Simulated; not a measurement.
**C2H3Cl3Sn: trial inputs and their diagnosis**

5 inputs were typed for C2H3Cl3Sn. Each is run as it stands; the log then has to tell whether the result can be used.

Method: the settings change from run to run; program: unnamed code, Gaussian basis.

### 1 The relaxed structure

The geometry comes from an earlier relaxation with PBE0-D4 in a triple-zeta def2 set; it is a stationary point, not always the lowest conformer. Sn takes a core potential in def2 sets; no spin-orbit term is included.

SMILES `C=[CH][Sn]([Cl])([Cl])[Cl]`, 9 atoms, charge 0, spin multiplicity 1.

Atoms are counted from 1 here; the program's logs count them from 0.

Bond lengths: C1–C2 1.325 Å, C1–H7 1.086 Å, C1–H8 1.087 Å, C2–Sn3 2.102 Å, C2–H9 1.085 Å, Sn3–Cl4 2.307 Å, Sn3–Cl5 2.310 Å, Sn3–Cl6 2.307 Å. Angles: C2–C1–H7 122.5°, C2–C1–H8 121.0°, H7–C1–H8 116.4°, C1–C2–Sn3 120.5°, C1–C2–H9 122.0°, Sn3–C2–H9 117.5°, C2–Sn3–Cl4 113.2°, C2–Sn3–Cl5 109.2°, C2–Sn3–Cl6 113.2°, Cl4–Sn3–Cl5 107.5°, Cl4–Sn3–Cl6 105.8°, Cl5–Sn3–Cl6 107.5°.

### 2 Input 1

Input file in.yaml:

```yaml
crystal:
  periodic: [false, false, false]
  atoms:
    - {symbol: C, position_ang: [0.187787, -1.689751, 0.296106]}
    - {symbol: C, position_ang: [-0.373435, -0.554101, 0.683342]}
    - {symbol: Sn, position_ang: [-0.009468, 1.229300, -0.368187]}
    - {symbol: Cl, position_ang: [-1.922004, 2.171281, -1.250069]}
    - {symbol: Cl, position_ang: [1.426223, 0.797077, -2.125337]}
    - {symbol: Cl, position_ang: [0.958405, 2.870389, 0.932870]}
    - {symbol: H, position_ang: [0.848004, -1.751457, -0.563576]}
    - {symbol: H, position_ang: [0.005108, -2.616595, 0.833506]}
    - {symbol: H, position_ang: [-1.032120, -0.502542, 1.544446]}
basis:
  gaussian: {orbitals: def2-TZVPP, fitting: {mean_field: cc-pVTZ-jkfit}, nuclear_model: gaussian}
hamiltonian: {xc: {name: PBEsol}, dispersion: d4}
```

Started as:

```bash
$ dft run in.yaml --threads 4 --pin off --events-out ev --progress --plain --max-ram 11315MiB
```

What it wrote:

```text
Functional definition: PBEsol
  name "PBEsol"
  cite "Perdew et al., Phys. Rev. Lett. 100, 136406 (2008) doi:10.1103/PhysRevLett.100.136406"
  cite "Perdew, Burke & Ernzerhof, Phys. Rev. Lett. 77, 3865 (1996) doi:10.1103/PhysRevLett.77.3865"
  parent pbesol
  exchange = pbesol_x
  correlation = pbesol_c
Error: <dir> the basis set cc-pVTZ-JKFIT has no functions for Sn
```

Wall time 0.15 s (4 threads of Arm Neoverse V2, shared host).

Diagnosis: Refused before any calculation. The fitting set named has no entry for an element of this molecule. Cure: leave the fitting key out, or name a set that covers all elements and suits the basis.

### 3 Input 2

Input file in.yaml:

```yaml
crystal:
  periodic: [false, false, false]
  atoms:
    - {symbol: C, position_ang: [0.187787, -1.689751, 0.296106]}
    - {symbol: C, position_ang: [-0.373435, -0.554101, 0.683342]}
    - {symbol: Sn, position_ang: [-0.009468, 1.229300, -0.368187]}
    - {symbol: Cl, position_ang: [-1.922004, 2.171281, -1.250069]}
    - {symbol: Cl, position_ang: [1.426223, 0.797077, -2.125337]}
    - {symbol: Cl, position_ang: [0.958405, 2.870389, 0.932870]}
    - {symbol: H, position_ang: [0.848004, -1.751457, -0.563576]}
    - {symbol: H, position_ang: [0.005108, -2.616595, 0.833506]}
    - {symbol: H, position_ang: [-1.032120, -0.502542, 1.544446]}
basis:
  gaussian: {orbitals: def2-TZVPD, fitting: {mean_field: cc-pVTZ-jkfit}}
hamiltonian: {xc: {name: wB97X}}
output: {forces: true}
```

The command is unchanged.

What it wrote:

```text
Functional definition: wB97X
  name "wB97X"
  cite "Chai & Head-Gordon, J. Chem. Phys. 128, 084106 (2008) doi:10.1063/1.2834918"
  cite "Becke, J. Chem. Phys. 107, 8554 (1997) doi:10.1063/1.475007"
  parameter omega = 0.3/bohr
  parameter cx = 0.157706
  parameter cx1 = 0.726479
  parameter cx2 = 1.04760
  parameter cx3 = -5.70635
  parameter cx4 = 13.2794
  parameter css1 = -4.33879
  parameter css2 = 18.2308
  parameter css3 = -31.7430
  parameter css4 = 17.2901
  parameter cos1 = 2.37031
  parameter cos2 = -11.3995
  parameter cos3 = 6.58405
  parameter cos4 = -3.78132
  # The coefficients of nought are those of the uniform gas.
  exchange = spin_sum(e_x_unif_sr(omega)*poly(b97_u_x, 1 - cx, cx1, cx2, cx3, cx4)) + cx*exact_x_sr(omega)
      + exact_x_lr(omega)
  correlation = spin_sum(e_c_pw_same_spin*poly(b97_u_same, 1, css1, css2, css3, css4))
      + integral(e_c_pw_opposite_spin*poly(b97_u_opposite, 1, cos1, cos2, cos3, cos4))
Error: <dir> the basis set cc-pVTZ-JKFIT has no functions for Sn
```

Run time: 0.1 s. Hardware: 4 threads of Arm Neoverse V2, shared host.

Diagnosis: The program refused the input. The fitting set named has no entry for an element of this molecule. Cure: leave the fitting key out, or name a set that covers all elements and suits the basis.

### 4 Input 3

Input file in.yaml:

```yaml
crystal:
  periodic: [false, false, false]
  atoms:
    - {symbol: C, position_ang: [0.189144, -1.717813, 0.390908]}
    - {symbol: C, position_ang: [-0.500079, -0.551852, 0.576098]}
    - {symbol: Sn, position_ang: [-0.261951, 1.292845, -0.297833]}
    - {symbol: Cl, position_ang: [-1.905603, 2.104289, -1.281589]}
    - {symbol: Cl, position_ang: [1.369341, 0.975387, -2.204356]}
    - {symbol: Cl, position_ang: [0.900221, 2.797639, 0.954730]}
    - {symbol: H, position_ang: [1.005629, -1.603417, -0.746380]}
    - {symbol: H, position_ang: [0.100083, -2.823841, 0.891598]}
    - {symbol: H, position_ang: [-1.038282, -0.396442, 1.462079]}
basis:
  gaussian: {orbitals: STO-3G}
hamiltonian: {xc: {name: HF}}
accuracy: high
relax: {f_tol: 0.001, max_steps: 1}
```

Launched as before.

What it wrote:

```text
Functional definition: HF
  name "HF"
  cite "Fock, Z. Phys. 61, 126 (1930) doi:10.1007/BF01340294"
  parent pbe
  exchange = exact_x
  correlation = 0
1337 factors; integrals over basis functions are off by at most 3.3e-9 eV
mean field evaluation 1: about -201461.4575 eV, gradient 2.0e1 eV
mean field evaluation 2: about -201461.5788 eV, gradient 2.0e1 eV
mean field evaluation 4: about -201464.1115 eV, gradient 1.4e0 eV
mean field evaluation 8: about -201464.1162 eV, gradient 4.6e-5 eV
mean field -201464.11615256 eV, -7403.6697113241 hartree, gradient 2.6e-8 eV, S^2 0.000000; 0 other end points of the search recorded, 0 dependent functions left out
the calculation of the forces begins
reference -201464.11615256 eV, -7403.6697113241 hartree; 58, 58 occupied and 9, 9 virtual orbitals, 1337 factors
relax step   1: F+E_penalty+E_count = -201464.11615256 eV  Δ(F+E_penalty+E_count) = +0.000e0 eV  max|allowed force component| = 7.307e0 eV/Å  Δτ_max = 0.0000 Å  (37 SCF iters, accepted)
Error: geometry relaxation did not converge after 1 steps: max|allowed force component| = 7.31e0 eV/Å (threshold 1.0e-3). Raise `relax.max_steps` over both its present limit and 1, loosen `relax.f_tol`, or start from a geometry closer to equilibrium. Where this run's directory can be resumed (`checkpoint.write`), a resume goes on for up to `relax.max_steps` more
```

It took 1.8 s on 4 threads of Arm Neoverse V2, shared host.

Diagnosis: The run did not converge. The relaxation is allowed too few steps for its threshold. The start was also shaken off the relaxed geometry, so there is far to go. Fix: raise relax.max_steps.

### 5 Input 4

Input file in.yaml:

```yaml
crystal:
  periodic: [false, false, false]
  atoms:
    - {symbol: C, position_ang: [0.797723, -3.594979, 0.543486]}
    - {symbol: C, position_ang: [-0.835468, -1.148922, 1.311709]}
    - {symbol: Sn, position_ang: [-0.065427, 2.744406, -0.579465]}
    - {symbol: Cl, position_ang: [-4.011321, 4.766662, -2.892067]}
    - {symbol: Cl, position_ang: [2.797013, 1.595694, -4.552110]}
    - {symbol: Cl, position_ang: [2.357667, 6.536863, 1.930916]}
    - {symbol: H, position_ang: [1.974452, -3.805276, -1.047391]}
    - {symbol: H, position_ang: [-0.111386, -5.762106, 2.003881]}
    - {symbol: H, position_ang: [-2.332103, -0.795741, 3.728987]}
basis:
  gaussian: {orbitals: def2-SVP}
hamiltonian: {xc: {name: wPBEh}}
accuracy: high
```

The command is unchanged.

What it wrote:

```text
Functional definition: wPBEh
  name "wPBEh"
  cite "Heyd, Scuseria & Ernzerhof, J. Chem. Phys. 118, 8207 (2003) doi:10.1063/1.1564060"
  cite "Krukau, Vydrov, Izmaylov & Scuseria, J. Chem. Phys. 125, 224106 (2006) doi:10.1063/1.2404663"
  cite "Heyd & Scuseria, J. Chem. Phys. 120, 7274 (2004) doi:10.1063/1.1668634"
  cite "Ernzerhof & Perdew, J. Chem. Phys. 109, 3313 (1998) doi:10.1063/1.476928"
  cite "Perdew, Burke & Ernzerhof, Phys. Rev. Lett. 77, 3865 (1996) doi:10.1103/PhysRevLett.77.3865"
  parent pbe
  parameter a = 0.25
  parameter omega = 0.11/bohr
  exchange = wpbe_x - a*pbe_x_sr(omega) + a*exact_x_sr(omega)
  correlation = pbe_c
2253 factors; integrals over basis functions are off by at most 3.8e-8 eV
189 factors; integrals over basis functions are off by at most 1.4e-9 eV
mean field evaluation 1: about -45435.5773 eV, gradient 5.9e1 eV
mean field evaluation 2: about -44480.5895 eV, gradient 2.8e2 eV
mean field evaluation 4: about -44925.5209 eV, gradient 2.0e2 eV
mean field evaluation 8: about -45462.2416 eV, gradient 2.1e0 eV
mean field evaluation 16: about -45462.3344 eV, gradient 8.8e-2 eV
mean field evaluation 32: about -45447.8002 eV, gradient 3.9e1 eV
mean field evaluation 64: about -45462.3337 eV, gradient 8.1e-2 eV
mean field evaluation 96: about -45462.3322 eV, gradient 1.0e-1 eV
mean field evaluation 128: about -45462.3342 eV, gradient 2.2e-2 eV
mean field evaluation 160: about -45459.1084 eV, gradient 1.6e1 eV
mean field evaluation 192: about -45462.2895 eV, gradient 7.0e-1 eV
mean field -45462.33467465 eV, -1670.7099838162 hartree, gradient 7.5e-8 eV, S^2 0.000000; 10 other end points of the search recorded, 0 dependent functions left out
reference -45462.33468050 eV, -1670.7099840310 hartree; 44, 44 occupied and 79, 79 virtual orbitals, 2253 factors
Total energy: -45462.33468050 eV, -1670.7099840310 hartree
```

It took 29 s on 4 threads of Arm Neoverse V2, shared host; peak memory 0.72 GiB.

Diagnosis: The run converged, but a converged run isn't a right one. The geometry is stretched to more than twice its size. The shortest distance is 1.99 Å (C1–H7), against 1.09 Å in the relaxed molecule. Its coordinates are also moved off the relaxed structure (shortest distance 1.99 Å, against 1.09 Å), and have to be restored too. Its energy is no property of the relaxed molecule. Cure: use the relaxed coordinates.

### 6 Input 5

Input file in.yaml:

```yaml
crystal:
  periodic: [false, false, false]
  atoms:
    - {symbol: C, position_ang: [0.120013, -1.909860, 0.152750]}
    - {symbol: C, position_ang: [-0.440983, -0.601544, 0.941112]}
    - {symbol: Sn, position_ang: [-0.049677, 1.296985, -0.283961]}
    - {symbol: Cl, position_ang: [-1.982436, 2.084260, -1.219006]}
    - {symbol: Cl, position_ang: [1.250634, 1.016511, -2.284250]}
    - {symbol: Cl, position_ang: [0.887168, 2.794890, 0.557945]}
    - {symbol: H, position_ang: [0.880651, -1.998590, -0.646297]}
    - {symbol: H, position_ang: [0.226797, -2.341409, 1.114027]}
    - {symbol: H, position_ang: [-1.244634, -0.279855, 1.411594]}
basis:
  gaussian: {orbitals: def2-TZVPD}
hamiltonian: {xc: {name: wB97X-D}}
accuracy: high
output: {forces: true}
```

Launched as before.

What it wrote:

```text
Error: YAML parse error: error: line 15 column 19: hamiltonian.xc: no functional is named "wB97X-D"; the names, which are not case-sensitive, are SVWN5, SPW92, PBE, PBE0, PBEsol, revPBE, revPBE0, RPBE, rPW86-PBE, HSE06, wPBEh, LC-wPBE, HISS, HF, BLYP, B3LYP, B3LYP5, BHLYP, CAM-B3LYP, r2SCAN, r2SCANh, r2SCAN0, r2SCAN50, B97, wB97, wB97X, wB97X-V, B97M-V, wB97M-V, B2PLYP, B2GP-PLYP, PBE0-DH, PBE-QIDH
  --> <input>:15:19
   |
13 | basis:
14 |   gaussian: {orbitals: def2-TZVPD}
15 | hamiltonian: {xc: {name: wB97X-D}}
   |                   ^ hamiltonian.xc: no functional is named "wB97X-D"; the names, which are not case-sensitive, are SVWN5, SPW92, PBE, PBE0, PBEsol, revPBE, revPBE0, RPBE, rPW86-PBE, HSE06, wPBEh, LC-wPBE, HISS, HF, BLYP, B3LYP, B3LYP5, BHLYP, CAM-B3LYP, r2SCAN, r2SCANh, r2SCAN0, r2SCAN50, B97, wB97, wB97X, wB97X-V, B97M-V, wB97M-V, B2PLYP, B2GP-PLYP, PBE0-DH, PBE-QIDH
16 | accuracy: high
17 | output: {forces: true}
   |
```

It took 0.05 s on 4 threads of Arm Neoverse V2, shared host.

Diagnosis: Refused before any calculation. The method's name isn't one that the program takes here. Its coordinates are also moved off the relaxed structure (shortest distance 0.99 Å, against 1.09 Å), and have to be restored too. Cure: name a functional that the program knows.

### 7 How the tries ended

```tsv
input	level	ended	cause	time
1	PBEsol/def2-TZVPP	refused	the fitting set named has no entry for an element of this molecule	0.15 s
2	wB97X/def2-TZVPD	refused	the fitting set named has no entry for an element of this molecule	0.1 s
3	HF/STO-3G	not converged	the relaxation is allowed too few steps for its threshold	1.8 s
4	wPBEh/def2-SVP	converged	the geometry is stretched to more than twice its size	29 s
5	wB97X-D/def2-TZVPD	refused	the method's name isn't one that the program takes here	0.05 s
```

**Reading.** 3 refused, 1 not converged, 1 converged. A refusal costs next to no computing time. The dangerous case is the input that converges on a wrong geometry, charge, spin, basis or grid: often only a look at the input shows it.
